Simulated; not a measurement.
# C2H7B2N: one molecule under many settings, part 2 of 2

Gaussian basis; the settings change from run to run.

### Step 6. B97M-V/ANO-RCC-VTZP

This run has multiplicity 3, restricted open-shell orbitals, atoms shaken by 0.08 Å, a grid of angular degree 11, relativity set to scalar, the search for lower states set to light.

in.yaml reads:

```yaml
crystal:
  periodic: [false, false, false]
  atoms:
    - {symbol: B, position_ang: [-1.281485, -0.914416, 0.720656]}
    - {symbol: C, position_ang: [-0.686904, 0.336244, 0.069435]}
    - {symbol: B, position_ang: [0.703606, 0.713704, 0.690302]}
    - {symbol: N, position_ang: [1.294941, 0.421766, -0.288025]}
    - {symbol: C, position_ang: [0.179572, -0.070871, -1.207649]}
    - {symbol: H, position_ang: [-0.717577, -2.021913, 0.575502]}
    - {symbol: H, position_ang: [-1.873781, -0.682894, 1.690098]}
    - {symbol: H, position_ang: [-1.097259, 1.135001, 0.057420]}
    - {symbol: H, position_ang: [1.157175, 0.702429, 1.896195]}
    - {symbol: H, position_ang: [2.347848, 0.138238, -0.816702]}
    - {symbol: H, position_ang: [0.067519, 0.992579, -1.950439]}
    - {symbol: H, position_ang: [0.055759, -0.722087, -1.535754]}
basis:
  gaussian: {orbitals: ANO-RCC-VTZP, final_grid: {core_spheres: 5, valence_spheres: 4, degree: 11}}
magnetization: {spin_polarized: false, initial_magnetization: 2}
hamiltonian: {xc: {name: B97M-V}, pseudopotentials: {relativity: scalar}}
scf: {lower_state_search: light}
output: {forces: true}
```

Started as:

```console
$ dft run in.yaml --threads 4 --pin off --events-out ev --progress --plain --max-ram 10444MiB
```

Standard output, cut to the lines that bear on the results:

```text
Functional definition: B97M-V
  name "B97M-V"
  cite "Mardirossian & Head-Gordon, J. Chem. Phys. 142, 074111 (2015) doi:10.1063/1.4907719"
  cite "Becke, J. Chem. Phys. 107, 8554 (1997) doi:10.1063/1.475007"
  cite "Vydrov & Van Voorhis, J. Chem. Phys. 133, 244103 (2010) doi:10.1063/1.3521275"
  # Of w^i u^j: cxij and so on, Table III.
[...]
  gx(w, u) = cx00 + cx01*u + cx02*u^2 + (cx10 + cx11*u)*w
  gss(w, u) = css00 + css02*u^2 + css10*w + (css32*w^3 + css42*w^4)*u^2
  gos(w, u) = cos00 + cos01*u + cos03*u^3 + cos10*w + cos32*w^3*u^2
[...]
      + integral(e_c_pw_mod_opposite_spin*gos(b97_w_opposite, b97_u_opposite)) + vv10(b, c)
1604 factors; their error is unknown
[...]
mean field -5021.05234254 eV, -184.5202701967 hartree, gradient 9.9e-6 eV, S^2 2.000000; 10 other end points of the search recorded, 0 dependent functions left out
[...]
Atom 2 at     0.703606     0.713704     0.690302 Å, force    -3.714467     1.749447    15.603696 eV/Å
Atom 3 at     1.294941     0.421766    -0.288025 Å, force     9.741318    -5.862065   -15.463922 eV/Å
Atom 4 at     0.179572    -0.070871    -1.207649 Å, force     3.529067    38.225305    15.221013 eV/Å
Atom 5 at    -0.717577    -2.021913     0.575502 Å, force    -0.543928     0.715700     0.531841 eV/Å
Atom 6 at    -1.873781    -0.682894     1.690098 Å, force    -1.134106     0.439347     1.160295 eV/Å
Atom 7 at    -1.097259     1.135001     0.057420 Å, force    -5.389780    10.066833    -1.037376 eV/Å
Atom 8 at     1.157175     0.702429     1.896195 Å, force    -0.869995     0.794990    -1.382098 eV/Å
Atom 9 at     2.347848     0.138238    -0.816702 Å, force    -2.924994     1.114387     2.085185 eV/Å
Atom 10 at     0.067519     0.992579    -1.950439 Å, force     0.075802    -3.770370     1.123149 eV/Å
Atom 11 at     0.055759    -0.722087    -1.535754 Å, force    -4.466428   -32.074718   -15.873047 eV/Å
Dipole moment:     0.477768     0.420253    -0.443806 e Å
```

Run time: 63 s. Hardware: 4 threads of Arm Neoverse V1, shared host; peak memory 0.83 GiB.

Largest force 41.295 eV/Å, dipole 3.73 D.

### Step 7. CCSD/aug-cc-pVDZ

Set apart from the defaults: correlated electrons set to outside_noble_gas.

in.yaml reads:

```yaml
crystal:
  periodic: [false, false, false]
  atoms:
    - {symbol: B, position_ang: [-1.229013, -0.903374, 0.807210]}
    - {symbol: C, position_ang: [-0.692149, 0.302039, 0.065126]}
    - {symbol: B, position_ang: [0.758104, 0.520744, 0.800767]}
    - {symbol: N, position_ang: [1.419021, 0.319196, -0.400083]}
    - {symbol: C, position_ang: [0.204556, 0.128878, -1.179774]}
    - {symbol: H, position_ang: [-0.815831, -2.003668, 0.556770]}
    - {symbol: H, position_ang: [-1.995142, -0.768505, 1.718785]}
    - {symbol: H, position_ang: [-1.286240, 1.217433, 0.098540]}
    - {symbol: H, position_ang: [1.158838, 0.765254, 1.895737]}
    - {symbol: H, position_ang: [2.366173, 0.314245, -0.739438]}
    - {symbol: H, position_ang: [0.050490, 0.906920, -1.933609]}
    - {symbol: H, position_ang: [0.138093, -0.854264, -1.655932]}
basis:
  gaussian: {orbitals: aug-cc-pVDZ}
hamiltonian: {xc: {name: HF}}
correlation: {method: ccsd, electrons: outside_noble_gas}
```

Same command.

Standard output, cut to the lines that bear on the results:

```text
Functional definition: HF
  name "HF"
  cite "Fock, Z. Phys. 61, 126 (1930) doi:10.1007/BF01340294"
  parent pbe
[...]
1751 factors; integrals over basis functions are off by at most 5.1e-4 eV
[...]
mean field -4996.99783761 eV, -183.6362834453 hartree, gradient 2.8e-6 eV, S^2 0.000000; 0 other end points of the search recorded, 0 dependent functions left out
5 core orbitals not correlated: weight in the atoms' cores, before any rotation towards them, 1.000 or more for the frozen orbitals, at most 0.000 for the correlated occupied ones
reference -4996.99783761 eV, -183.6362834453 hartree; 13, 13 occupied and 160, 160 virtual orbitals, 1751 factors
second order -17.24784467 eV of doubles, -0.00000000 eV of singles
cycle   1  -18.06195888 eV  change   -8.1e-1 eV  update   1.0e-1
[...]
cycle  10  -18.67030205 eV  change    1.7e-5 eV  update   1.9e-5
Total energy: -5015.66813966 eV, -184.3224043904 hartree
```

Run time: 15 s. Hardware: 4 threads of Arm Neoverse V1, shared host; peak memory 2.1 GiB.

T1 0.014.

### Step 8. PBE0-DH/def2-TZVP

This run has coordinates scaled by 1.05, the search for lower states set to full.

in.yaml reads:

```yaml
crystal:
  periodic: [false, false, false]
  atoms:
    - {symbol: B, position_ang: [-1.290464, -0.948542, 0.847570]}
    - {symbol: C, position_ang: [-0.726756, 0.317141, 0.068382]}
    - {symbol: B, position_ang: [0.796009, 0.546781, 0.840805]}
    - {symbol: N, position_ang: [1.489972, 0.335156, -0.420087]}
    - {symbol: C, position_ang: [0.214784, 0.135322, -1.238762]}
    - {symbol: H, position_ang: [-0.856623, -2.103851, 0.584608]}
    - {symbol: H, position_ang: [-2.094899, -0.806930, 1.804725]}
    - {symbol: H, position_ang: [-1.350552, 1.278305, 0.103467]}
    - {symbol: H, position_ang: [1.216780, 0.803516, 1.990524]}
    - {symbol: H, position_ang: [2.484482, 0.329957, -0.776410]}
    - {symbol: H, position_ang: [0.053015, 0.952266, -2.030289]}
    - {symbol: H, position_ang: [0.144997, -0.896978, -1.738729]}
basis:
  gaussian: {orbitals: def2-TZVP}
hamiltonian: {xc: {name: PBE0-DH}}
scf: {lower_state_search: full}
output: {forces: true}
```

Launched as before.

Standard output, cut to the lines that bear on the results:

```text
Functional definition: PBE0-DH
  name "PBE0-DH"
  cite "Brémond & Adamo, J. Chem. Phys. 135, 024106 (2011) doi:10.1063/1.3604569"
  cite "Perdew, Burke & Ernzerhof, Phys. Rev. Lett. 77, 3865 (1996) doi:10.1103/PhysRevLett.77.3865"
[...]
1345 factors; integrals over basis functions are off by at most 1.3e-3 eV
[...]
mean field -5022.11204155 eV, -184.5592134170 hartree, gradient 9.0e-6 eV, S^2 0.000000; 0 other end points of the search recorded, 0 dependent functions left out
5 core orbitals not correlated: weight in the atoms' cores, before any rotation towards them, 1.000 or more for the frozen orbitals, at most 0.000 for the correlated occupied ones
reference -5022.11206581 eV, -184.5592143087 hartree; 13, 13 occupied and 179, 179 virtual orbitals, 1345 factors
second order -24.81775669 eV of doubles, -0.00000000 eV of singles
[...]
Atom 2 at     0.796009     0.546781     0.840805 Å, force     0.464449    -0.255835    -1.727597 eV/Å
Atom 3 at     1.489972     0.335156    -0.420087 Å, force    -1.177112     0.080506     0.516360 eV/Å
Atom 4 at     0.214784     0.135322    -1.238762 Å, force     0.198485     0.123791     0.539752 eV/Å
Atom 5 at    -0.856623    -2.103851     0.584608 Å, force    -0.443433     1.233297     0.260355 eV/Å
Atom 6 at    -2.094899    -0.806930     1.804725 Å, force     0.857202    -0.112489    -1.023219 eV/Å
Atom 7 at    -1.350552     1.278305     0.103467 Å, force     0.956355    -1.464606    -0.113439 eV/Å
Atom 8 at     1.216780     0.803516     1.990524 Å, force    -0.439763    -0.286715    -1.267867 eV/Å
Atom 9 at     2.484482     0.329957    -0.776410 Å, force    -2.054394     0.009265     0.712927 eV/Å
Atom 10 at     0.053015     0.952266    -2.030289 Å, force     0.295506    -1.208455     1.263216 eV/Å
Atom 11 at     0.144997    -0.896978    -1.738729 Å, force     0.163157     1.554768     0.836279 eV/Å
Dipole moment:     0.272596     0.155121    -0.327980 e Å
```

It took 8.5 s on 4 threads of Arm Neoverse V1, shared host; peak memory 0.63 GiB.

Largest force 2.175 eV/Å, dipole 2.18 D.

### Step 9. r2SCANh/pcseg-2

This run has atoms shaken by 0.15 Å, high accuracy.

in.yaml reads:

```yaml
crystal:
  periodic: [false, false, false]
  atoms:
    - {symbol: B, position_ang: [-1.161715, -1.199858, 0.822604]}
    - {symbol: C, position_ang: [-0.638377, 0.296934, 0.022324]}
    - {symbol: B, position_ang: [0.699932, 0.432664, 0.802478]}
    - {symbol: N, position_ang: [1.308650, 0.108580, -0.386534]}
    - {symbol: C, position_ang: [-0.045079, 0.157566, -1.413935]}
    - {symbol: H, position_ang: [-0.860439, -1.681938, 0.257194]}
    - {symbol: H, position_ang: [-1.876952, -0.699414, 1.689215]}
    - {symbol: H, position_ang: [-1.282051, 1.450443, 0.015599]}
    - {symbol: H, position_ang: [1.053404, 0.800954, 1.721643]}
    - {symbol: H, position_ang: [2.261615, 0.334230, -0.630550]}
    - {symbol: H, position_ang: [-0.021888, 0.844863, -1.935933]}
    - {symbol: H, position_ang: [-0.064945, -0.820209, -1.754087]}
basis:
  gaussian: {orbitals: pcseg-2}
hamiltonian: {xc: {name: r2SCANh}}
accuracy: high
output: {forces: true}
```

The command is unchanged.

Standard output, cut to the lines that bear on the results:

```text
Functional definition: r2SCANh
  name "r2SCANh"
  cite "Bursch, Neugebauer, Ehlert & Grimme, J. Chem. Phys. 156, 134105 (2022) doi:10.1063/5.0086040"
  cite "Furness, Kaplan, Ning, Perdew & Sun, J. Phys. Chem. Lett. 11, 8208 (2020) doi:10.1021/acs.jpclett.0c02405"
  cite "Furness, Kaplan, Ning, Perdew & Sun, J. Phys. Chem. Lett. 11, 9248 (2020) doi:10.1021/acs.jpclett.0c03077"
  parent r2scan
[...]
4538 factors; integrals over basis functions are off by at most 4.4e-9 eV
[...]
mean field -5019.78974217 eV, -184.4738704891 hartree, gradient 3.4e-8 eV, S^2 0.000000; 0 other end points of the search recorded, 0 dependent functions left out
[...]
reference -5019.78974337 eV, -184.4738705332 hartree; 18, 18 occupied and 230, 230 virtual orbitals, 4538 factors
Total energy: -5019.78974337 eV, -184.4738705332 hartree
[...]
Atom 2 at     0.699932     0.432664     0.802478 Å, force    -2.047298    -0.924393    -4.713281 eV/Å
Atom 3 at     1.308650     0.108580    -0.386534 Å, force     1.281648     0.363997    -2.637188 eV/Å
Atom 4 at    -0.045079     0.157566    -1.413935 Å, force     3.214931   -11.350118    14.422051 eV/Å
Atom 5 at    -0.860439    -1.681938     0.257194 Å, force    10.189197   -18.664021   -18.356823 eV/Å
Atom 6 at    -1.876952    -0.699414     1.689215 Å, force     0.753737    -1.732804    -0.158852 eV/Å
Atom 7 at    -1.282051     1.450443     0.015599 Å, force     1.366684    -3.545269     0.659313 eV/Å
Atom 8 at     1.053404     0.800954     1.721643 Å, force     1.708016     1.246974     4.179541 eV/Å
Atom 9 at     2.261615     0.334230    -0.630550 Å, force     0.300978    -0.245689    -0.510025 eV/Å
Atom 10 at    -0.021888     0.844863    -1.935933 Å, force     0.369823    11.867963    -9.104207 eV/Å
Atom 11 at    -0.064945    -0.820209    -1.754087 Å, force    -0.469727    -1.448818    -1.366821 eV/Å
Dipole moment:     0.181615     0.103160    -0.313090 e Å
```

Wall time 25 s (4 threads of Arm Neoverse V1, shared host); peak memory 2 GiB.

Largest force 30.475 eV/Å, dipole 1.81 D.

### Step 10. PBE0-DH/def2-TZVP

in.yaml reads:

```yaml
crystal:
  periodic: [false, false, false]
  atoms:
    - {symbol: B, position_ang: [-1.229013, -0.903374, 0.807210]}
    - {symbol: C, position_ang: [-0.692149, 0.302039, 0.065126]}
    - {symbol: B, position_ang: [0.758104, 0.520744, 0.800767]}
    - {symbol: N, position_ang: [1.419021, 0.319196, -0.400083]}
    - {symbol: C, position_ang: [0.204556, 0.128878, -1.179774]}
    - {symbol: H, position_ang: [-0.815831, -2.003668, 0.556770]}
    - {symbol: H, position_ang: [-1.995142, -0.768505, 1.718785]}
    - {symbol: H, position_ang: [-1.286240, 1.217433, 0.098540]}
    - {symbol: H, position_ang: [1.158838, 0.765254, 1.895737]}
    - {symbol: H, position_ang: [2.366173, 0.314245, -0.739438]}
    - {symbol: H, position_ang: [0.050490, 0.906920, -1.933609]}
    - {symbol: H, position_ang: [0.138093, -0.854264, -1.655932]}
basis:
  gaussian: {orbitals: def2-TZVP}
hamiltonian: {xc: {name: PBE0-DH}}
```

The command is unchanged.

Standard output, cut to the lines that bear on the results:

```text
Functional definition: PBE0-DH
  name "PBE0-DH"
  cite "Brémond & Adamo, J. Chem. Phys. 135, 024106 (2011) doi:10.1063/1.3604569"
  cite "Perdew, Burke & Ernzerhof, Phys. Rev. Lett. 77, 3865 (1996) doi:10.1103/PhysRevLett.77.3865"
[...]
1338 factors; integrals over basis functions are off by at most 1.0e-3 eV
[...]
mean field -5022.94429752 eV, -184.5897982599 hartree, gradient 5.3e-6 eV, S^2 0.000000; 0 other end points of the search recorded, 0 dependent functions left out
5 core orbitals not correlated: weight in the atoms' cores, before any rotation towards them, 1.000 or more for the frozen orbitals, at most 0.000 for the correlated occupied ones
reference -5022.94432093 eV, -184.5897991203 hartree; 13, 13 occupied and 179, 179 virtual orbitals, 1338 factors
second order -24.41785318 eV of doubles, -0.00000000 eV of singles
Total energy: -5025.99655258 eV, -184.7019665644 hartree
```

It took 3.2 s on 4 threads of Arm Neoverse V1, shared host.

### Step 11. The runs in one table

```
              level  charge  multiplicity              geometry  functions  energy (eV)   time
     LC-wPBE/6-31G*       0             1                shaken         89    -5023.388  1.1 s
     BLYP/def2-SVPD      -1             2               relaxed        156    -5023.592    8 s
  r2SCANh/def2-SVPD       0             1  shaken, point charge        156    -5023.286  3.8 s
  wB97X/aug-pcseg-2       0             1                scaled        391    -5030.237   15 s
B97M-V/ANO-RCC-VTZP       0             3                shaken        248    -5021.052   63 s
   CCSD/aug-cc-pVDZ       0             1               relaxed        178    -5015.668   15 s
  PBE0-DH/def2-TZVP       0             1                scaled        197    -5025.214  8.5 s
    r2SCANh/pcseg-2       0             1                shaken        248    -5019.790   25 s
  PBE0-DH/def2-TZVP       0             1               relaxed        197    -5025.997  3.2 s
```

### Step 12. Results

The summary covers parts 1 to 2.

| quantity | value |
| --- | --- |
| runs | 9 |
| quickest | LC-wPBE/6-31G*, 1.1 s |
| slowest | B97M-V/ANO-RCC-VTZP, 63 s |
| spread of total energies, same state and geometry | 10.3 eV |

In words: B97M-V/ANO-RCC-VTZP took 57 times as long as LC-wPBE/6-31G*. The jobs differ in tasks and options as well as level. The totals spread over 10 eV; they can't be compared across methods or bases.
